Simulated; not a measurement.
# TaO3: from the listed structure to its properties, part 2 of 3

Aim: for TaO3, relax cell and atoms, compute bands, density of states and charges and compare with the cell as listed.

DFT PBE, scalar-relativistic, plane waves, PAW. Earlier steps stand in the parts before.

### Step 4. Electronic structure at the relaxed geometry

The input, input.yaml:

```yaml
crystal:
  lattice:
    - [3.9562494455, 0.0, 0.0]
    - [0.0, 3.9562494455, 0.0]
    - [0.0, 0.0, 3.9562494455]
  atoms:
    - { symbol: Ta, position: [0.5, 0.5, 0.5] }
    - { symbol: O, position: [0.0, 0.5, 0.5], spin: 0.35 }
    - { symbol: O, position: [0.5, 0.5, 0.0], spin: 0.35 }
    - { symbol: O, position: [0.5, 0.0, 0.5], spin: 0.35 }
basis:
  ecutwfc: 420
kpoints:
  mp_grid: { grid: [10, 10, 10] }
  band_path:
    path:
      - [[0.0, 0.0, 0.0], [0.0, 0.5, 0.0], [0.5, 0.5, 0.0], [0.0, 0.0, 0.0], [0.5, 0.5, 0.5], [0.0, 0.5, 0.0]]
      - [[0.5, 0.5, 0.5], [0.5, 0.5, 0.0]]
    npoints: 14
hamiltonian:
  xc: pbe
scf:
  occupations: { method: gaussian, width: 0.1 }
  n_extra_bands: 10
output:
  forces: true
  stress: true
  eigenvalues: true
  populations: true
  dos: { projected: true, de: 0.02, nscf_kmesh: { grid: [15, 15, 15] } }
  bader: true
  write_density: true
  write_potential: true
  elf: true
  volumetric_format: npy
magnetization:
  spin_polarized: true
checkpoint:
  read: start.run
  write: ck
  compress: false
  write_wavefunctions: false
  write_every: 100000
```

The run is started by

```bash
> dft run input.yaml --threads 1 --pin off --max-ram 2560MiB --backend cpu --events-out ev --progress --plain --runs-dir out
```

The program printed:

```text
Warning: checkpoint.read: spin seed differs: saved fe133607a7e1…, current 170ddb7de860…; the loaded state replaces the seed-built initial guess (but the starting_ns of a DFT+U solve that opens without the state's occupation matrices), so the run may converge into the producing seed's basin, or, where the symmetry group that follows from this deck's starting moments and starting_ns does not hold the saved magnetisation, lose that magnetisation at its first build. Where atoms have moved since the state was saved, this difference can also decide whether moments are moved with them. A self-consistent run of this deck without the state starts from its starting moments and, under a DFT+U term, its starting_ns
Warning: RAYON_NUM_THREADS=1 ignored (pool sized by the plan → 1); use --threads N
scf.n_extra_bands = 10 over 16 filled bands (N_el = 31.0): the run solves 26 bands
Engine: dft, x86_64-unknown-linux-gnu
Pseudopotentials: kind: paw
Pseudopotential: Ta, paw, valence charge 13, recommended cutoff 420 eV (normal), Ta.paw
Pseudopotential: O, paw, valence charge 6, recommended cutoff 420 eV (normal), O.paw
Functional definition: PBE
  parameter kappa = 0.804
  parameter beta = 0.06672455060314922
  exchange = pbe_x(kappa = kappa, mu = beta*pi^2/3)
  correlation = pbe_c(beta = beta)
Crystal: 4 atoms, lattice volume = 61.923 Å³
Basis set: ecut = 420 eV, 1213 PW (Γ), exchange–correlation on 54×54×54 points (8 copies of the dense FFT grid, shifted against one another)
Bands: 26, of which v1, the nominal top of the filled ones, is band 16 counted from 1 (15 counted from 0)
Symmetry: 48 space group operations
Space group: Pm-3m (ITA 221), of the structure as read, at distance tolerance 4.0e-5 Å
Magnetic group: BNS 221.92 (UNI 1594), of the structure as read, at distance tolerance 4.0e-5 Å
k-points: 56 of 1000
Non-local potential: Ta, projectors of the file, l = 0: 3, l = 1: 2, l = 2: 2, l = 3: 1
Non-local potential: O, projectors of the file, l = 0: 2, l = 1: 2, l = 2: 1
PAW form: soft (Blöchl's): semilocal exchange-correlation on the pseudo side does not see the compensation charge
PAW one-centre angular grid: Ta, 590 points (default); XC on 64 Gauss nodes
PAW one-centre angular grid: O, 110 points (default); XC on 64 Gauss nodes
Initial density: read from a saved state, or passed on in memory by an earlier SCF of this step, an earlier step, the calling program or the single point that the run made first
Stability of the state it starts from, as read at its close in the collinear treatment: not read negative (Ritz values of 1 − χ₀K, real part plus size of imaginary part, from 0.99 to 3.0, by its mixing steps under the symmetry group of the SCF that read it); its run was given moments
Starting moments: Σ|m| = 1.05 μB on 3 of 4 sites; this step starts from the density that it was given
Initial wavefunctions: pseudopotential atomic-orbital guess
Functional: x = pbe(κ = 0.804, μ = 0.2195149727645171), c = pbe(β = 0.06672455060314922)
iter 1 solved again at ethr=6.34e-9 eV; its pass at ethr=3.10e-3 eV (dr2=1.96e-6 eV) is discarded
SCF iter   1: F=—  HF=-11636.149887 eV  |F-HF|=—  |Δ(HF+E_count)|=         —  Δρ=7.29e-8 (↑6.94e-8 ↓7.29e-8)  dr2=8.31e-12  dr2_m=2.52e-14  M=0.982 μB ∫|m|=1.189 μB  β_m=0.30  ethr=6.34e-9  ⟨swp⟩=3.8  Hψ=22762  notcnv=0
eigensolver tolerance schedule: the retry pair's looser diagonalisation over-reported the residual by 236529.89 of it (diagonalisation noise at 0.94 of the residual, at the tolerance the schedule requests for it); recorded, not acted on — ethr = c·dr2/N_el stays at c = 1.0e-1
preconditioner: auto → none  [metal: Δε(μ)=0.044 eV  Ē_g=15.761 eV  σ=0.100 eV  W_gap=0.24  n_scr=18 (ndim 8)  ℏωp=22.6 eV  f_vac=0.217  D(μ)=2.60/eV (n_scr^D=26)]
SCF iter   2: F=-11636.149887 eV  HF=-11636.149887 eV  |F-HF|=1.82e-12  |Δ(HF+E_count)|=   1.09e-9  Δρ=4.09e-8 (↑3.69e-8 ↓4.09e-8)  dr2=2.37e-12  dr2_m=4.86e-15  M=0.982 μB ∫|m|=1.189 μB  ethr=1.00e-12  ⟨swp⟩=9.6  Hψ=13814  notcnv=0
SCF 1 converged in 2 iterations: F = -11636.149887 eV  dr2 = 2.37e-12
NSCF: frozen V_eff on 86 k-points
NSCF: frozen V_eff on 120 k-points
SCF converged after 2 iterations
Magnetization: 0.9816 μB (15.9908 up, 15.0092 down)
Absolute magnetization: 1.1894 μB (∫|ρ↑−ρ↓|, with the PAW one-centre terms)
Spin contamination: 0.0076 ħ² per cell (⟨S²⟩ above its minimum at these occupations)
Per-site moments (μB) at R_I (Å): [(-0.043728715732029376, 0.815976448134375), (0.32107673781609863, 0.815976448134375), (0.32107673781609863, 0.815976448134375), (0.32107673781609875, 0.815976448134375)]
Free energy (F): -11636.149887 eV
Harris-Foulkes:  -11636.149887 eV  (|F-HF|=1.82e-12)
Internal energy: -11636.136882 eV  (E = F + TS)
E sigma→0 (E₀):  -11636.143384 eV
Entropy (-TS):   -0.013005 eV (-3.251 meV/atom)
Fermi energy:    4.044280 eV
--- Per-component energies (eV) ---
  E_band       = -347.879442
  E_kinetic    = 881.355232
  E_local      = -2570.624775  (includes V_loc(G=0)·N_el)
  E_nonlocal   = 158.675839
  E_hartree    = 941.440179
  E_xc         = -435.732211
  E_vxc        = -480.805627  (∫ρ·V_xc dr)
  E_paw        = -8870.284359  (= ΣΔE_a)
  E_vpaw       = -219.367696  (= ΣTr[D̂ρ^β])
  E_aug_tail   = 0.007232  (compensation charges beyond the density's cutoff)
  E_ewald      = -1740.974019
  E_smearing   = -0.013005  (= −TS)
  E_closure    = -0.000000  (closes the sum)
  Σ components = -11636.149887   (vs F -11636.149887, Δ=0.00e0)
--- Forces (eV/Å), atoms counted from 1 ---
  atom   1  Ta    -0.00000000    -0.00000000    -0.00000000
  atom   2  O      0.00000000    -0.00000000     0.00000000
  atom   3  O      0.00000000    -0.00000000     0.00000000
  atom   4  O      0.00000000     0.00000000     0.00000000
  max |Σ_I F_I| component: 2.59e-29 eV/Å
--- Stress (GPa, compression-positive) ---
       -0.020807       0.000000      -0.000000
        0.000000      -0.020807       0.000000
       -0.000000       0.000000      -0.020807
  P = ⅓ Tr σ = -0.0208 GPa (-0.208 kbar)
--- Band table (eV; the first three rows and the last of 112) ---
  k-point 0 ↑: bands = ["-63.0015", "-29.5183", "-29.5183", "-29.5183", "-13.5545", "-12.8967", "-12.8967", "1.6789", "1.6789", "1.6789", "3.0564", "3.0564", "3.0564", "3.3587", "3.3587", "3.3587", "7.1111", "7.1111", "7.1111", "10.8631", "11.4649", "11.4649", "18.3394", "18.3394", "18.4018", "20.2628"]
  k-point 1 ↑: bands = ["-63.0014", "-29.5282", "-29.5180", "-29.5180", "-13.5120", "-12.8953", "-12.8371", "1.4811", "1.6763", "1.6763", "2.9414", "2.9414", "3.0348", "3.0515", "3.3179", "3.3179", "7.1171", "7.3777", "7.3777", "11.0140", "11.4676", "11.8882", "17.8877", "18.4697", "18.5051", "20.2587"]
  k-point 2 ↑: bands = ["-63.0013", "-29.5541", "-29.5170", "-29.5170", "-13.4275", "-12.8915", "-12.6424", "0.8051", "1.6657", "1.6657", "2.5569", "2.6356", "2.6356", "2.9787", "3.2873", "3.2873", "7.1329", "8.0218", "8.0218", "11.4004", "11.4747", "12.8212", "17.0706", "18.8298", "18.8770", "20.2661"]
  k-point 55 ↓: bands = ["-63.0444", "-29.6671", "-29.6671", "-29.6671", "-11.3063", "-11.3063", "-11.3063", "-1.1127", "-1.1127", "-1.0169", "0.3507", "0.3507", "0.3507", "4.7364", "4.7364", "4.7364", "11.2149", "11.2149", "11.2149", "13.6946", "17.4432", "17.4432", "17.8974", "17.8974", "17.8974", "18.9297"]
--- Löwdin populations: 4 sites ---
  site symbol       q [e]    m [muB]
     0     Ta     11.2155    -0.1390
     1      O      6.5524     0.3758
     2      O      6.5524     0.3758
     3      O      6.5524     0.3758
  spilling = 0.004108 (of n_electrons = 31.000000)
--- Bader charges: 4 sites ---
  site symbol  charge [e]  shift [e]    m [muB]
     0     Ta      2.9813     0.0064    -0.0874
     1      O     -0.9938     0.0021     0.3563
     2      O     -0.9938     0.0021     0.3563
     3      O     -0.9938     0.0021     0.3563
  estimated error of the sums over rays = 1.7e-4 e
```

It took 39 s on 1 thread of Intel Xeon 6975P-C (Granite Rapids), shared host; peak memory 0.48 GiB.

start.run is the saved state of the run that this one goes on from.

Site by site:

| atom | moment in the atom's sphere (μB) | Löwdin electrons | Bader charge (e) | Bader volume (Å³) |
| --- | --- | --- | --- | --- |
| Ta1 | -0.04 | 11.22 | +2.98 | 9.5 |
| O2 | 0.32 | 6.55 | -0.99 | 16.4 |
| O3 | 0.32 | 6.55 | -0.99 | 16.4 |
| O4 | 0.32 | 6.55 | -0.99 | 16.4 |

From bands.tsv, the levels nearest the Fermi level at the path's corners, in eV from the Fermi level:

```
point  band 15 up  band 16 up  band 14 dn  band 15 dn  band 16 dn  band 17 up  band 17 dn  band 18 up
    Γ       -0.69       -0.69       -0.20       -0.20       -0.20        3.07        2.97        3.07
    X       -0.76       -0.76       -0.54       -0.22       -0.22        3.13        3.03        5.54
    M       -1.48       -0.07       -0.93       -0.93        0.68        5.58        5.73        5.58
    Γ       -0.69       -0.69       -0.20       -0.20       -0.20        3.07        2.97        3.07
    R       -0.06       -0.06        0.69        0.69        0.69        7.03        7.17        7.03
    X       -0.76       -0.76       -0.54       -0.22       -0.22        3.13        3.03        5.54
    R       -0.06       -0.06        0.69        0.69        0.69        7.03        7.17        7.03
    M       -1.48       -0.07       -0.93       -0.93        0.68        5.58        5.73        5.58
```

Counts of states by energy window (eV from the Fermi level), total and by projection:

```
from  to  total  Ta 5d  O 2p
  -5  -4   1.68   0.34  1.21
  -4  -3   2.98   0.68  2.19
  -3  -2   4.04   0.70  3.22
  -2  -1   3.14   0.24  2.82
  -1   0   4.23   0.07  4.11
   0   1   0.99   0.00  0.98
   1   2   0.00   0.00  0.00
   2   3   0.00   0.00  0.00
   3   4   0.74   0.66  0.07
   4   5   1.29   0.99  0.26
   5   6   2.53   1.72  0.69
```

Below -5 eV lie 15 or so more states.

Density in a lattice plane of the grid's cell (edges 3.96 and 3.96 Å, at 0.500 of the third edge), which holds Ta and O.

Ten even steps from '0' (0.01 e/Å³) to '9' (7.68 e/Å³):
```
000000001358985310000000
000000001235653210000000
000000000112221100000000
000000000011111000000000
000000000001110000000000
000000000112221100000000
221100001234443210000112
553210012355555321001235
886321113455555431112368
997421123554345532112479
886321113455555431112368
553210012355555321001235
221100001234443210000112
000000000112221100000000
000000000001110000000000
000000000011111000000000
000000000112221100000000
000000001235653210000000
000000001358985310000000
000000001469996410000000
```
Columns run along the first of these edges and rows up along the second, over one cell in 24 and 20 even steps from the bottom left corner. Atoms in the plane (fractional): Ta at (0.50, 0.50), O at (0.00, 0.50), O at (0.50, 0.00).

ELF in the same plane.

Ten even steps from ' ' (0.00) to '@' (0.85):
```
        ..--**%%@@@@%%**++**%%@@@@%%**--..      
        ..::++##@@@@@@@@%%@@@@@@@@##++::..      
..        ..--++##@@@@@@@@@@@@@@##++--..        
==--::..    ..::==++**********++==::..    ..::--
##**++==::..  ......::::::::::......  ..::==++**
@@%%%%##++::......--==++++++==--......::++##%%%%
@@@@@@@@##==..::==**%%%%%%%%%%**==::..==##@@@@@@
%%@@@@@@%%++..--**%%%%##**##%%%%**--..++%%@@@@@@
++**%%@@%%++::==##%%**--..--**%%##==::++%%@@%%**
::==##@@%%++::++####==..  ..==####++::++%%@@##==
++**%%@@%%++::==##%%**--..--**%%##==::++%%@@%%**
%%@@@@@@%%++..--**%%%%##**##%%%%**--..++%%@@@@@@
@@@@@@@@##==..::==**%%%%%%%%%%**==::..==##@@@@@@
@@%%%%##++::......--==++++++==--......::++##%%%%
##**++==::..  ......::::::::::......  ..::==++**
==--::..    ..::==++**********++==::..    ..::--
..        ..--++##@@@@@@@@@@@@@@##++--..        
        ..::++##@@@@@@@@%%@@@@@@@@##++::..      
        ..--**%%@@@@%%**++**%%@@@@%%**--..      
        ::==##%%@@@@##==::==##@@@@%%##==::      
```
Columns run along the first of these edges and rows up along the second, over one cell in 24 and 20 even steps from the bottom left corner. Atoms in the plane (fractional): Ta at (0.50, 0.50), O at (0.00, 0.50), O at (0.50, 0.00).

Both are smooth fields of the valence electrons: close to the nuclei they are not physical.

Spin density (up less down) in a lattice plane of the grid's cell (edges 3.96 and 3.96 Å, at 0.500 of the third edge), which holds Ta and O.

Ten even steps from ' ' (-0.02 e/Å³) to '@' (0.58 e/Å³):
```
              ..::--++++--++++--::..            
                ........  ........              
                                                
                                                
                                                
....                                          ..
--::..                                      ..::
##++--..                                  ..--++
@@**--..                                  ..--**
%%==..                                      ..==
@@**--..                                  ..--**
##++--..                                  ..--++
--::..                                      ..::
....                                          ..
                                                
                                                
                                                
                ........  ........              
              ..::--++++--++++--::..            
              ..::++%%@@%%@@%%++::..            
```
Columns run along the first of these edges and rows up along the second, over one cell in 24 and 20 even steps from the bottom left corner. Atoms in the plane (fractional): Ta at (0.50, 0.50), O at (0.00, 0.50), O at (0.50, 0.00).

Maxima of ELF outside the ion cores: 0.85 in the shell around O, 0.6 Å from O.

### Step 5. Back to the database's cell

The input, input.yaml:

```yaml
crystal:
  lattice:
    - [3.96034437, 0.0, 0.0]
    - [0.0, 3.96034437, 0.0]
    - [0.0, 0.0, 3.96034437]
  atoms:
    - { symbol: Ta, position: [0.5, 0.5, 0.5] }
    - { symbol: O, position: [0.0, 0.5, 0.5], spin: 0.35 }
    - { symbol: O, position: [0.5, 0.5, 0.0], spin: 0.35 }
    - { symbol: O, position: [0.5, 0.0, 0.5], spin: 0.35 }
basis:
  ecutwfc: 420
kpoints:
  mp_grid: { grid: [10, 10, 10] }
hamiltonian:
  xc: pbe
scf:
  occupations: { method: gaussian, width: 0.1 }
output:
  forces: true
  stress: true
  eigenvalues: true
  populations: true
magnetization:
  spin_polarized: true
```

The run is started by

```bash
> dft run input.yaml --threads 1 --pin off --max-ram 2560MiB --backend cpu --events-out ev --progress --plain --runs-dir out
```

The program printed, cut to the lines that bear on the results:

```text
Warning: RAYON_NUM_THREADS=1 ignored (pool sized by the plan → 1); use --threads N
[...]
[... 4 set-up lines as earlier in the session ...]
[...]
Crystal: 4 atoms, lattice volume = 62.115 Å³
[...]
--- Band table (eV; the first three rows and the last of 112) ---
  k-point 0 ↑: bands = ["-63.0548", "-29.5666", "-29.5666", "-29.5666", "-13.5779", "-12.9215", "-12.9215", "1.6452", "1.6452", "1.6452", "3.0255", "3.0255", "3.0255", "3.3225", "3.3225", "3.3225", "7.0680", "7.0680", "7.0680", "10.8202", "11.3933"]
[...]
--- Löwdin populations: 4 sites ---
  site symbol       q [e]    m [muB]
     0     Ta     11.2144    -0.1399
     1      O      6.5527     0.3768
     2      O      6.5527     0.3768
     3      O      6.5527     0.3768
  spilling = 0.004111 (of n_electrons = 31.000000)
```

Wall time 5.9 s (1 thread of Intel Xeon 6975P-C (Granite Rapids), shared host); peak memory 0.46 GiB.

Per atom:

| atom | moment in the atom's sphere (μB) | Löwdin electrons |
| --- | --- | --- |
| Ta1 | -0.04 | 11.21 |
| O2 | 0.32 | 6.55 |
| O3 | 0.32 | 6.55 |
| O4 | 0.32 | 6.55 |

(Part 2 of 3 ends here.)
